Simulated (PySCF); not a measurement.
# Ways to converge the SCF of AsH (triplet), part 2 of 2

PySCF 2.14.0; each run moves one setting of the base script, with the edits that it forces. Earlier steps stand in the parts before.

## (4) Second-order solver on

Run 2 changes second-order solver: off → on.

Contents of input.py:

```python
from pyscf import gto, dft
from pyscf.geomopt.geometric_solver import optimize

mol = gto.M(
    atom='As 0 0 0; H 0 0 1.719',
    basis='lanl2dz',
    ecp={'As': 'lanl2dz'},
    charge=0,
    spin=2,
    symmetry=True,
    verbose=4,
)
mf = dft.ROKS(mol, xc='olyp')
mf = mf.density_fit(auxbasis='def2-universal-jkfit')
mf = mf.newton()
mf.kernel()
g = mf.nuc_grad_method()
g.grid_response = True
mol_eq = optimize(g.as_scanner(), maxsteps=30)
print('optimised geometry (angstrom)')
print(mol_eq.tostring('raw'))
print('orbital energies (hartree):', mf.mo_energy[..., max(0, mol.nelec[1]-3):mol.nelec[0]+3].round(4))
```

Launch:

```console
$ OMP_NUM_THREADS=1 python input.py
```

Log:

```text
PySCF version 2.14.0

[INPUT] verbose = 4
[INPUT] num. atoms = 2
[INPUT] num. electrons = 6
[INPUT] charge = 0
[INPUT] spin (= nelec alpha-beta = 2S) = 2
[INPUT] symmetry True subgroup None
[INPUT] Mole.unit = angstrom
[INPUT] Symbol           X                Y                Z      unit          X                Y                Z       unit  Magmom
[INPUT]  1 As     0.000000000000   0.000000000000   0.000000000000 AA    0.000000000000   0.000000000000   0.000000000000 Bohr   0.0
[INPUT]  2 H      0.000000000000   0.000000000000   1.719000000000 AA    0.000000000000   0.000000000000   3.248439208127 Bohr   0.0

nuclear repulsion = 1.53920072984293
point group symmetry = Coov
symmetry origin: [0.         0.         0.09554233]
symmetry axis x: [1. 0. 0.]
symmetry axis y: [0. 1. 0.]
symmetry axis z: [0. 0. 1.]
num. orbitals of irrep A1 = 6
num. orbitals of irrep E1x = 2
num. orbitals of irrep E1y = 2
number of shells = 6
number of NR pGTOs = 16
number of NR cGTOs = 10
basis = lanl2dz
ecp = {'As': 'lanl2dz'}
Freeze 0 electrons in irreps []
    6 free electrons in irreps A1 E1x E1y

******** <class 'pyscf.soscf.newton_ah.SecondOrderDFSymAdaptedROKS'> ********
method = SecondOrderDFSymAdaptedROKS
initial guess = minao
damping factor = 0
level_shift factor = 0
DIIS = <class 'pyscf.scf.diis.CDIIS'>
diis_start_cycle = 1
diis_space = 8
diis_damp = 0
SCF conv_tol = 1e-09
SCF conv_tol_grad = None
SCF max_cycles = 50
direct_scf = False
num. doubly occ = 2  num. singly occ = 2
XC library pyscf.dft.libxc version 7.0.0
    S. Lehtola, C. Steigemann, M. J.T. Oliveira, and M. A.L. Marques.,  SoftwareX 7, 1–5 (2018)
XC functionals = olyp
    N. C. Handy and A. J. Cohen.,  Mol. Phys. 99, 403 (2001)
    C. Lee, W. Yang, and R. G. Parr.,  Phys. Rev. B 37, 785 (1988)
    B. Miehlich, A. Savin, H. Stoll, and H. Preuss.,  Chem. Phys. Lett. 157, 200 (1989)
radial grids:
    Treutler-Ahlrichs [JCP 102, 346 (1995); DOI:10.1063/1.469408] (M4) radial grids

becke partition: Becke, JCP 88, 2547 (1988); DOI:10.1063/1.454033
pruning grids: <function nwchem_prune>
grids dens level: 3
symmetrized grids: True
atomic radii adjust function: <function treutler_atomic_radii_adjust>
small_rho_cutoff = 0
******** <class 'pyscf.df.df_jk.DFSymAdaptedROKS'> Newton solver flags ********
SCF tol = 1e-09
conv_tol_grad = None
max. SCF cycles = 50
direct_scf = False
max_cycle_inner = 12
max_stepsize = 0.05
ah_start_tol = 1e+09
ah_level_shift = 0
ah_conv_tol = 1e-12
ah_lindep = 1e-14
ah_start_cycle = 1
ah_max_cycle = 40
ah_grad_trust_region = 2.5
kf_interval = 4
kf_trust_region = 5
canonicalization = True
Set conv_tol_grad to 3.16228e-05
tot grids = 30232
Initial guess E= -6.48751158167225  |g|= 0.436608
macro= 0  E= -6.6501401801316  delta_E= -0.162629  |g|= 0.436608  2 KF 7 JK
macro= 1  E= -6.65423761186417  delta_E= -0.00409743  |g|= 0.0020319  2 KF 8 JK
macro= 2  E= -6.65423761186501  delta_E= -8.31335e-13  |g|= 6.35216e-06  1 KF 2 JK
Canonicalize SCF orbitals
macro X = 3  E=-6.65423761186501  |g|= 6.35216e-06  total 6 KF 21 JK
converged SCF energy = -6.65423761186501
Create scanner for <class 'pyscf.df.grad.roks.Gradients'>
Create scanner for <class 'pyscf.soscf.newton_ah.SecondOrderDFSymAdaptedROKS'>
input.py

Current date and time:

#|     Arguments passed to driver run_optimizer():      |#
logIni                    <dir>
maxiter                   30
----------------------------------------------------------
Custom engine selected.
Bonds will be generated from interatomic distances less than 1.20 times sum of covalent radii
6 internal coordinates being used (instead of 6 Cartesians)
Internal coordinate system (atoms numbered from 1):
Distance 1-2
Translation-X 1-2
Translation-Y 1-2
Translation-Z 1-2
Rotation-A 1-2
Rotation-B 1-2
Rotation-C 1-2
> ===== Optimization Info: ====
> Job type: Energy minimization
> Maximum number of optimization cycles: 30
> Initial / maximum trust radius (Angstrom): 0.100 / 0.300
> Convergence Criteria:
> Will converge when all 5 criteria are reached:
>  |Delta-E| < 1.00e-06
>  RMS-Grad  < 3.00e-04
>  Max-Grad  < 4.50e-04
>  RMS-Disp  < 1.20e-03
>  Max-Disp  < 1.80e-03
> === End Optimization Info ===

Geometry optimization cycle 1
Cartesian coordinates (Angstrom)
 Atom        New coordinates             dX        dY        dZ
  As   0.000000   0.000000   0.000000    0.000000  0.000000  0.000000
   H   0.000000   0.000000   1.719000    0.000000  0.000000  0.000000

WARN: Mole.unit (angstrom) is changed to Bohr

New geometry
   1 As     0.000000000000   0.000000000000   0.000000000000 AA    0.000000000000   0.000000000000   0.000000000000 Bohr
   2 H      0.000000000000   0.000000000000   1.719000000000 AA    0.000000000000   0.000000000000   3.248439208127 Bohr
Freeze 0 electrons in irreps []
    6 free electrons in irreps A1 E1x E1y

******** <class 'pyscf.scf.hf.SecondOrderDFSymAdaptedROKS_Scanner'> ********
method = SecondOrderDFSymAdaptedROKS_Scanner
initial guess = minao
damping factor = 0
level_shift factor = 0
DIIS = <class 'pyscf.scf.diis.CDIIS'>
diis_start_cycle = 1
diis_space = 8
diis_damp = 0
SCF conv_tol = 1e-09
SCF conv_tol_grad = None
SCF max_cycles = 50
direct_scf = False
num. doubly occ = 2  num. singly occ = 2
XC library pyscf.dft.libxc version 7.0.0
    S. Lehtola, C. Steigemann, M. J.T. Oliveira, and M. A.L. Marques.,  SoftwareX 7, 1–5 (2018)
XC functionals = olyp
    N. C. Handy and A. J. Cohen.,  Mol. Phys. 99, 403 (2001)
    C. Lee, W. Yang, and R. G. Parr.,  Phys. Rev. B 37, 785 (1988)
    B. Miehlich, A. Savin, H. Stoll, and H. Preuss.,  Chem. Phys. Lett. 157, 200 (1989)
radial grids:
    Treutler-Ahlrichs [JCP 102, 346 (1995); DOI:10.1063/1.469408] (M4) radial grids

becke partition: Becke, JCP 88, 2547 (1988); DOI:10.1063/1.454033
pruning grids: <function nwchem_prune>
grids dens level: 3
symmetrized grids: True
atomic radii adjust function: <function treutler_atomic_radii_adjust>
small_rho_cutoff = 0
******** <class 'pyscf.df.df_jk.DFSymAdaptedROKS'> Newton solver flags ********
SCF tol = 1e-09
conv_tol_grad = None
max. SCF cycles = 50
direct_scf = False
max_cycle_inner = 12
max_stepsize = 0.05
ah_start_tol = 1e+09
ah_level_shift = 0
ah_conv_tol = 1e-12
ah_lindep = 1e-14
ah_start_cycle = 1
ah_max_cycle = 40
ah_grad_trust_region = 2.5
kf_interval = 4
kf_trust_region = 5
canonicalization = True
Set conv_tol_grad to 3.16228e-05
tot grids = 30232
Initial guess E= -6.654237611877  |g|= 3.14428e-06
macro= 0  E= -6.65423761188219  delta_E= -5.19407e-12  |g|= 3.14428e-06  1 KF 2 JK
Canonicalize SCF orbitals
macro X = 1  E=-6.65423761188219  |g|= 3.14428e-06  total 2 KF 4 JK
converged SCF energy = -6.65423761188219

******** <class 'pyscf.grad.rhf.Gradients_Scanner'> for <class 'pyscf.scf.hf.SecondOrderDFSymAdaptedROKS_Scanner'> ********
unit = Eh/Bohr
grid_response = True
--------------- SecondOrderDFSymAdaptedROKS_Scanner gradients ---------------
         x                y                z
0 As     0.0000000000     0.0000000000    -0.0306232878
1 H     0.0000000000     0.0000000000     0.0306232878
----------------------------------------------
cycle 1: E = -6.65423761188  dE = -6.65424  norm(grad) = 0.0433079
Step    0 : Gradient = 3.062e-02/3.062e-02 (rms/max) Energy = -6.6542376119
Hessian Eigenvalues: 5.00000e-02 5.00000e-02 5.00000e-02 ... 5.00000e-02 5.00000e-02 9.99851e-02

Geometry optimization cycle 2
Cartesian coordinates (Angstrom)
 Atom        New coordinates             dX        dY        dZ
  As   0.000000   0.000000   0.081038    0.000000  0.000000  0.081038
   H   0.000000   0.000000   1.637962    0.000000  0.000000 -0.081038
New geometry
   1 As     0.000000000000   0.000000000000   0.081037823606 AA    0.000000000000   0.000000000000   0.153139292346 Bohr
   2 H      0.000000000000   0.000000000000   1.637962176394 AA    0.000000000000   0.000000000000   3.095299915781 Bohr
Freeze 0 electrons in irreps []
    6 free electrons in irreps A1 E1x E1y

******** <class 'pyscf.scf.hf.SecondOrderDFSymAdaptedROKS_Scanner'> ********
method = SecondOrderDFSymAdaptedROKS_Scanner
initial guess = minao
damping factor = 0
level_shift factor = 0
DIIS = <class 'pyscf.scf.diis.CDIIS'>
diis_start_cycle = 1
diis_space = 8
diis_damp = 0
SCF conv_tol = 1e-09
SCF conv_tol_grad = None
SCF max_cycles = 50
direct_scf = False
num. doubly occ = 2  num. singly occ = 2
XC library pyscf.dft.libxc version 7.0.0
    S. Lehtola, C. Steigemann, M. J.T. Oliveira, and M. A.L. Marques.,  SoftwareX 7, 1–5 (2018)
XC functionals = olyp
    N. C. Handy and A. J. Cohen.,  Mol. Phys. 99, 403 (2001)
    C. Lee, W. Yang, and R. G. Parr.,  Phys. Rev. B 37, 785 (1988)
    B. Miehlich, A. Savin, H. Stoll, and H. Preuss.,  Chem. Phys. Lett. 157, 200 (1989)
radial grids:
    Treutler-Ahlrichs [JCP 102, 346 (1995); DOI:10.1063/1.469408] (M4) radial grids

becke partition: Becke, JCP 88, 2547 (1988); DOI:10.1063/1.454033
pruning grids: <function nwchem_prune>
grids dens level: 3
symmetrized grids: True
atomic radii adjust function: <function treutler_atomic_radii_adjust>
small_rho_cutoff = 0
******** <class 'pyscf.df.df_jk.DFSymAdaptedROKS'> Newton solver flags ********
SCF tol = 1e-09
conv_tol_grad = None
max. SCF cycles = 50
direct_scf = False
max_cycle_inner = 12
max_stepsize = 0.05
ah_start_tol = 1e+09
ah_level_shift = 0
ah_conv_tol = 1e-12
ah_lindep = 1e-14
ah_start_cycle = 1
ah_max_cycle = 40
ah_grad_trust_region = 2.5
kf_interval = 4
kf_trust_region = 5
canonicalization = True
Set conv_tol_grad to 3.16228e-05
tot grids = 30232
Initial guess E= -6.65786369442529  |g|= 0.0380761
macro= 0  E= -6.65880820134867  delta_E= -0.000944507  |g|= 0.000772628  2 KF 8 JK
macro= 1  E= -6.65880820190086  delta_E= -5.52191e-10  |g|= 2.944e-05  1 KF 3 JK
Canonicalize SCF orbitals
macro X = 2  E=-6.65880820190086  |g|= 2.944e-05  total 4 KF 14 JK
converged SCF energy = -6.65880820190086

******** <class 'pyscf.grad.rhf.Gradients_Scanner'> for <class 'pyscf.scf.hf.SecondOrderDFSymAdaptedROKS_Scanner'> ********
unit = Eh/Bohr
grid_response = True
--------------- SecondOrderDFSymAdaptedROKS_Scanner gradients ---------------
         x                y                z
0 As     0.0000000000     0.0000000000     0.0051421109
1 H     0.0000000000     0.0000000000    -0.0051421109
----------------------------------------------
cycle 2: E = -6.6588082019  dE = -0.00457059  norm(grad) = 0.00727204
Step    1 : Displace = 8.104e-02/8.104e-02 (rms/max) Trust = 1.000e-01 (=) Grad = 5.142e-03/5.142e-03 (rms/max) E (change) = -6.6588082019 (-4.571e-03) Quality = 0.975
Hessian Eigenvalues: 5.00000e-02 5.00000e-02 5.00000e-02 ... 5.00000e-02 5.00000e-02 1.16774e-01

Geometry optimization cycle 3
Cartesian coordinates (Angstrom)
 Atom        New coordinates             dX        dY        dZ
  As   0.000000   0.000000   0.069387    0.000000  0.000000 -0.011651
   H   0.000000   0.000000   1.649613    0.000000  0.000000  0.011651
New geometry
   1 As     0.000000000000   0.000000000000   0.069386744953 AA    0.000000000000   0.000000000000   0.131121944637 Bohr
   2 H      0.000000000000   0.000000000000   1.649613255047 AA    0.000000000000   0.000000000000   3.117317263491 Bohr
Freeze 0 electrons in irreps []
    6 free electrons in irreps A1 E1x E1y

******** <class 'pyscf.scf.hf.SecondOrderDFSymAdaptedROKS_Scanner'> ********
method = SecondOrderDFSymAdaptedROKS_Scanner
initial guess = minao
damping factor = 0
level_shift factor = 0
DIIS = <class 'pyscf.scf.diis.CDIIS'>
diis_start_cycle = 1
diis_space = 8
diis_damp = 0
SCF conv_tol = 1e-09
SCF conv_tol_grad = None
SCF max_cycles = 50
direct_scf = False
num. doubly occ = 2  num. singly occ = 2
XC library pyscf.dft.libxc version 7.0.0
    S. Lehtola, C. Steigemann, M. J.T. Oliveira, and M. A.L. Marques.,  SoftwareX 7, 1–5 (2018)
XC functionals = olyp
    N. C. Handy and A. J. Cohen.,  Mol. Phys. 99, 403 (2001)
    C. Lee, W. Yang, and R. G. Parr.,  Phys. Rev. B 37, 785 (1988)
    B. Miehlich, A. Savin, H. Stoll, and H. Preuss.,  Chem. Phys. Lett. 157, 200 (1989)
radial grids:
    Treutler-Ahlrichs [JCP 102, 346 (1995); DOI:10.1063/1.469408] (M4) radial grids

becke partition: Becke, JCP 88, 2547 (1988); DOI:10.1063/1.454033
pruning grids: <function nwchem_prune>
grids dens level: 3
symmetrized grids: True
atomic radii adjust function: <function treutler_atomic_radii_adjust>
small_rho_cutoff = 0
******** <class 'pyscf.df.df_jk.DFSymAdaptedROKS'> Newton solver flags ********
SCF tol = 1e-09
conv_tol_grad = None
max. SCF cycles = 50
direct_scf = False
max_cycle_inner = 12
max_stepsize = 0.05
ah_start_tol = 1e+09
ah_level_shift = 0
ah_conv_tol = 1e-12
ah_lindep = 1e-14
ah_start_cycle = 1
ah_max_cycle = 40
ah_grad_trust_region = 2.5
kf_interval = 4
kf_trust_region = 5
canonicalization = True
Set conv_tol_grad to 3.16228e-05
tot grids = 30232
Initial guess E= -6.65885904568202  |g|= 0.00576774
macro= 0  E= -6.65888053333751  delta_E= -2.14877e-05  |g|= 3.60698e-05  2 KF 7 JK
macro= 1  E= -6.65888053333751  delta_E= 3.55271e-15  |g|= 1.78885e-06  1 KF 2 JK
Canonicalize SCF orbitals
macro X = 2  E=-6.65888053333751  |g|= 1.78885e-06  total 4 KF 12 JK
converged SCF energy = -6.65888053333751

******** <class 'pyscf.grad.rhf.Gradients_Scanner'> for <class 'pyscf.scf.hf.SecondOrderDFSymAdaptedROKS_Scanner'> ********
unit = Eh/Bohr
grid_response = True
--------------- SecondOrderDFSymAdaptedROKS_Scanner gradients ---------------
         x                y                z
0 As     0.0000000000     0.0000000000    -0.0017395202
1 H     0.0000000000     0.0000000000     0.0017395202
----------------------------------------------
cycle 3: E = -6.65888053334  dE = -7.23314e-05  norm(grad) = 0.00246005
Step    2 : Displace = 1.165e-02/1.165e-02 (rms/max) Trust = 1.414e-01 (+) Grad = 1.740e-03/1.740e-03 (rms/max) E (change) = -6.6588805333 (-7.233e-05) Quality = 0.639
Hessian Eigenvalues: 5.00000e-02 5.00000e-02 5.00000e-02 ... 5.00000e-02 5.00000e-02 1.56277e-01

Geometry optimization cycle 4
Cartesian coordinates (Angstrom)
 Atom        New coordinates             dX        dY        dZ
  As   0.000000   0.000000   0.072332    0.000000  0.000000  0.002945
   H   0.000000   0.000000   1.646668    0.000000  0.000000 -0.002945
New geometry
   1 As     0.000000000000   0.000000000000   0.072331873267 AA    0.000000000000   0.000000000000   0.136687430551 Bohr
   2 H      0.000000000000   0.000000000000   1.646668126733 AA    0.000000000000   0.000000000000   3.111751777576 Bohr
Freeze 0 electrons in irreps []
    6 free electrons in irreps A1 E1x E1y

******** <class 'pyscf.scf.hf.SecondOrderDFSymAdaptedROKS_Scanner'> ********
method = SecondOrderDFSymAdaptedROKS_Scanner
initial guess = minao
damping factor = 0
level_shift factor = 0
DIIS = <class 'pyscf.scf.diis.CDIIS'>
diis_start_cycle = 1
diis_space = 8
diis_damp = 0
SCF conv_tol = 1e-09
SCF conv_tol_grad = None
SCF max_cycles = 50
direct_scf = False
num. doubly occ = 2  num. singly occ = 2
XC library pyscf.dft.libxc version 7.0.0
    S. Lehtola, C. Steigemann, M. J.T. Oliveira, and M. A.L. Marques.,  SoftwareX 7, 1–5 (2018)
XC functionals = olyp
    N. C. Handy and A. J. Cohen.,  Mol. Phys. 99, 403 (2001)
    C. Lee, W. Yang, and R. G. Parr.,  Phys. Rev. B 37, 785 (1988)
    B. Miehlich, A. Savin, H. Stoll, and H. Preuss.,  Chem. Phys. Lett. 157, 200 (1989)
radial grids:
    Treutler-Ahlrichs [JCP 102, 346 (1995); DOI:10.1063/1.469408] (M4) radial grids

becke partition: Becke, JCP 88, 2547 (1988); DOI:10.1063/1.454033
pruning grids: <function nwchem_prune>
grids dens level: 3
symmetrized grids: True
atomic radii adjust function: <function treutler_atomic_radii_adjust>
small_rho_cutoff = 0
******** <class 'pyscf.df.df_jk.DFSymAdaptedROKS'> Newton solver flags ********
SCF tol = 1e-09
conv_tol_grad = None
max. SCF cycles = 50
direct_scf = False
max_cycle_inner = 12
max_stepsize = 0.05
ah_start_tol = 1e+09
ah_level_shift = 0
ah_conv_tol = 1e-12
ah_lindep = 1e-14
ah_start_cycle = 1
ah_max_cycle = 40
ah_grad_trust_region = 2.5
kf_interval = 4
kf_trust_region = 5
canonicalization = True
Set conv_tol_grad to 3.16228e-05
tot grids = 30232
Initial guess E= -6.65888927533134  |g|= 0.00144495
macro= 0  E= -6.65889062457122  delta_E= -1.34924e-06  |g|= 0.00144495  1 KF 4 JK
macro= 1  E= -6.65889062457122  delta_E= 0  |g|= 9.64077e-06  1 KF 2 JK
Canonicalize SCF orbitals
macro X = 2  E=-6.65889062457122  |g|= 9.64077e-06  total 3 KF 9 JK
converged SCF energy = -6.65889062457122

******** <class 'pyscf.grad.rhf.Gradients_Scanner'> for <class 'pyscf.scf.hf.SecondOrderDFSymAdaptedROKS_Scanner'> ********
unit = Eh/Bohr
grid_response = True
--------------- SecondOrderDFSymAdaptedROKS_Scanner gradients ---------------
         x                y                z
0 As     0.0000000000     0.0000000000    -0.0000661280
1 H     0.0000000000     0.0000000000     0.0000661280
----------------------------------------------
cycle 4: E = -6.65889062457  dE = -1.00912e-05  norm(grad) = 9.35191e-05
Step    3 : Displace = 2.945e-03/2.945e-03 (rms/max) Trust = 1.414e-01 (=) Grad = 6.613e-05/6.613e-05 (rms/max) E (change) = -6.6588906246 (-1.009e-05) Quality = 1.042
Hessian Eigenvalues: 5.00000e-02 5.00000e-02 5.00000e-02 ... 5.00000e-02 5.00000e-02 1.50337e-01

Geometry optimization cycle 5
Cartesian coordinates (Angstrom)
 Atom        New coordinates             dX        dY        dZ
  As   0.000000   0.000000   0.072448    0.000000  0.000000  0.000116
   H   0.000000   0.000000   1.646552    0.000000  0.000000 -0.000116
New geometry
   1 As     0.000000000000   0.000000000000   0.072448256860 AA    0.000000000000   0.000000000000   0.136907363668 Bohr
   2 H      0.000000000000   0.000000000000   1.646551743140 AA    0.000000000000   0.000000000000   3.111531844460 Bohr
Freeze 0 electrons in irreps []
    6 free electrons in irreps A1 E1x E1y

******** <class 'pyscf.scf.hf.SecondOrderDFSymAdaptedROKS_Scanner'> ********
method = SecondOrderDFSymAdaptedROKS_Scanner
initial guess = minao
damping factor = 0
level_shift factor = 0
DIIS = <class 'pyscf.scf.diis.CDIIS'>
diis_start_cycle = 1
diis_space = 8
diis_damp = 0
SCF conv_tol = 1e-09
SCF conv_tol_grad = None
SCF max_cycles = 50
direct_scf = False
num. doubly occ = 2  num. singly occ = 2
XC library pyscf.dft.libxc version 7.0.0
    S. Lehtola, C. Steigemann, M. J.T. Oliveira, and M. A.L. Marques.,  SoftwareX 7, 1–5 (2018)
XC functionals = olyp
    N. C. Handy and A. J. Cohen.,  Mol. Phys. 99, 403 (2001)
    C. Lee, W. Yang, and R. G. Parr.,  Phys. Rev. B 37, 785 (1988)
    B. Miehlich, A. Savin, H. Stoll, and H. Preuss.,  Chem. Phys. Lett. 157, 200 (1989)
radial grids:
    Treutler-Ahlrichs [JCP 102, 346 (1995); DOI:10.1063/1.469408] (M4) radial grids

becke partition: Becke, JCP 88, 2547 (1988); DOI:10.1063/1.454033
pruning grids: <function nwchem_prune>
grids dens level: 3
symmetrized grids: True
atomic radii adjust function: <function treutler_atomic_radii_adjust>
small_rho_cutoff = 0
******** <class 'pyscf.df.df_jk.DFSymAdaptedROKS'> Newton solver flags ********
SCF tol = 1e-09
conv_tol_grad = None
max. SCF cycles = 50
direct_scf = False
max_cycle_inner = 12
max_stepsize = 0.05
ah_start_tol = 1e+09
ah_level_shift = 0
ah_conv_tol = 1e-12
ah_lindep = 1e-14
ah_start_cycle = 1
ah_max_cycle = 40
ah_grad_trust_region = 2.5
kf_interval = 4
kf_trust_region = 5
canonicalization = True
Set conv_tol_grad to 3.16228e-05
tot grids = 30232
Initial guess E= -6.65889063683436  |g|= 5.74468e-05
macro= 0  E= -6.65889063897109  delta_E= -2.13674e-09  |g|= 5.74468e-05  1 KF 3 JK
macro= 1  E= -6.65889063897108  delta_E= 1.24345e-14  |g|= 1.74149e-06  1 KF 2 JK
Canonicalize SCF orbitals
macro X = 2  E=-6.65889063897108  |g|= 1.74149e-06  total 3 KF 8 JK
converged SCF energy = -6.65889063897108

******** <class 'pyscf.grad.rhf.Gradients_Scanner'> for <class 'pyscf.scf.hf.SecondOrderDFSymAdaptedROKS_Scanner'> ********
unit = Eh/Bohr
grid_response = True
--------------- SecondOrderDFSymAdaptedROKS_Scanner gradients ---------------
         x                y                z
0 As     0.0000000000     0.0000000000     0.0000010402
1 H     0.0000000000     0.0000000000    -0.0000010402
----------------------------------------------
cycle 5: E = -6.65889063897  dE = -1.43999e-08  norm(grad) = 1.4711e-06
Step    4 : Displace = 1.164e-04/1.164e-04 (rms/max) Trust = 2.000e-01 (+) Grad = 1.040e-06/1.040e-06 (rms/max) E (change) = -6.6588906390 (-1.440e-08) Quality = 0.990
Hessian Eigenvalues: 5.00000e-02 5.00000e-02 5.00000e-02 ... 5.00000e-02 5.00000e-02 1.50337e-01
Converged! =D

    #| If this code has benefited your research, please support us by citing: |#
    #| Wang, L.-P.; Song, C.C. (2016) "Geometry optimization made simple with |#
    #| translation and rotation coordinates", J. Chem, Phys. 144, 214108.     |#
    #|                                     |#
optimised geometry (angstrom)
As          0.00000000        0.00000000        0.07244826
H           0.00000000        0.00000000        1.64655174
orbital energies (hartree): [-0.5117 -0.2813 -0.173  -0.173  -0.0115  0.3463  0.3503]
```

It took 7 s on 1 thread of Arm Neoverse N1, shared host.

This run: at the starting geometry E(SCF) = -6.654238 Eh (no change), 3 macro-iterations, optimised bond 1.574 Å in 5 steps; the optimisation lowers the energy by 0.127 eV.

Relaxation path:

```csv
step,energy from step 1 (hartree)
1,0.000000
2,-0.004571
3,-0.004643
4,-0.004653
5,-0.004653
```

The bond:

| bond | before (Å) | after (Å) | change (Å) |
| --- | --- | --- | --- |
| As1–H2 | 1.719 | 1.574 | -0.145 |

## (5) Side by side

The summary covers parts 1 to 2.

| run | E(SCF) (hartree) | from base (eV) | cycles | after the SCF |
| --- | --- | --- | --- | --- |
| base | -6.654238 | 0 | 7 | bond 1.574 Å, -0.127 eV |
| initial guess atom | -6.654238 | 0.0000 | 6 | bond 1.574 Å, -0.127 eV |
| second-order solver on | -6.654238 | 0.0000 | 3 macro | bond 1.574 Å, -0.127 eV |

SCF columns refer to the geometry typed in the script.

Wall time on 1 thread of Arm Neoverse N1, shared host, start-up included: base 6.1 s; initial guess atom 5.8 s; second-order solver on 7 s.

Distance from each run's final energy (log10 hartree) by cycle:

```
                   run  cycle 1  cycle 2  cycle 3  cycle 5  cycle 8  cycle 12
                  base     -0.8     -0.9     -2.6     -7.9     done      done
    initial guess atom     -3.0     -3.1     -4.2     -9.2     done      done
second-order solver on     -2.4    < -11    < -11     done     done      done
```

The SCF energy stays the same, to the digits that matter, with initial guess atom or second-order solver on.
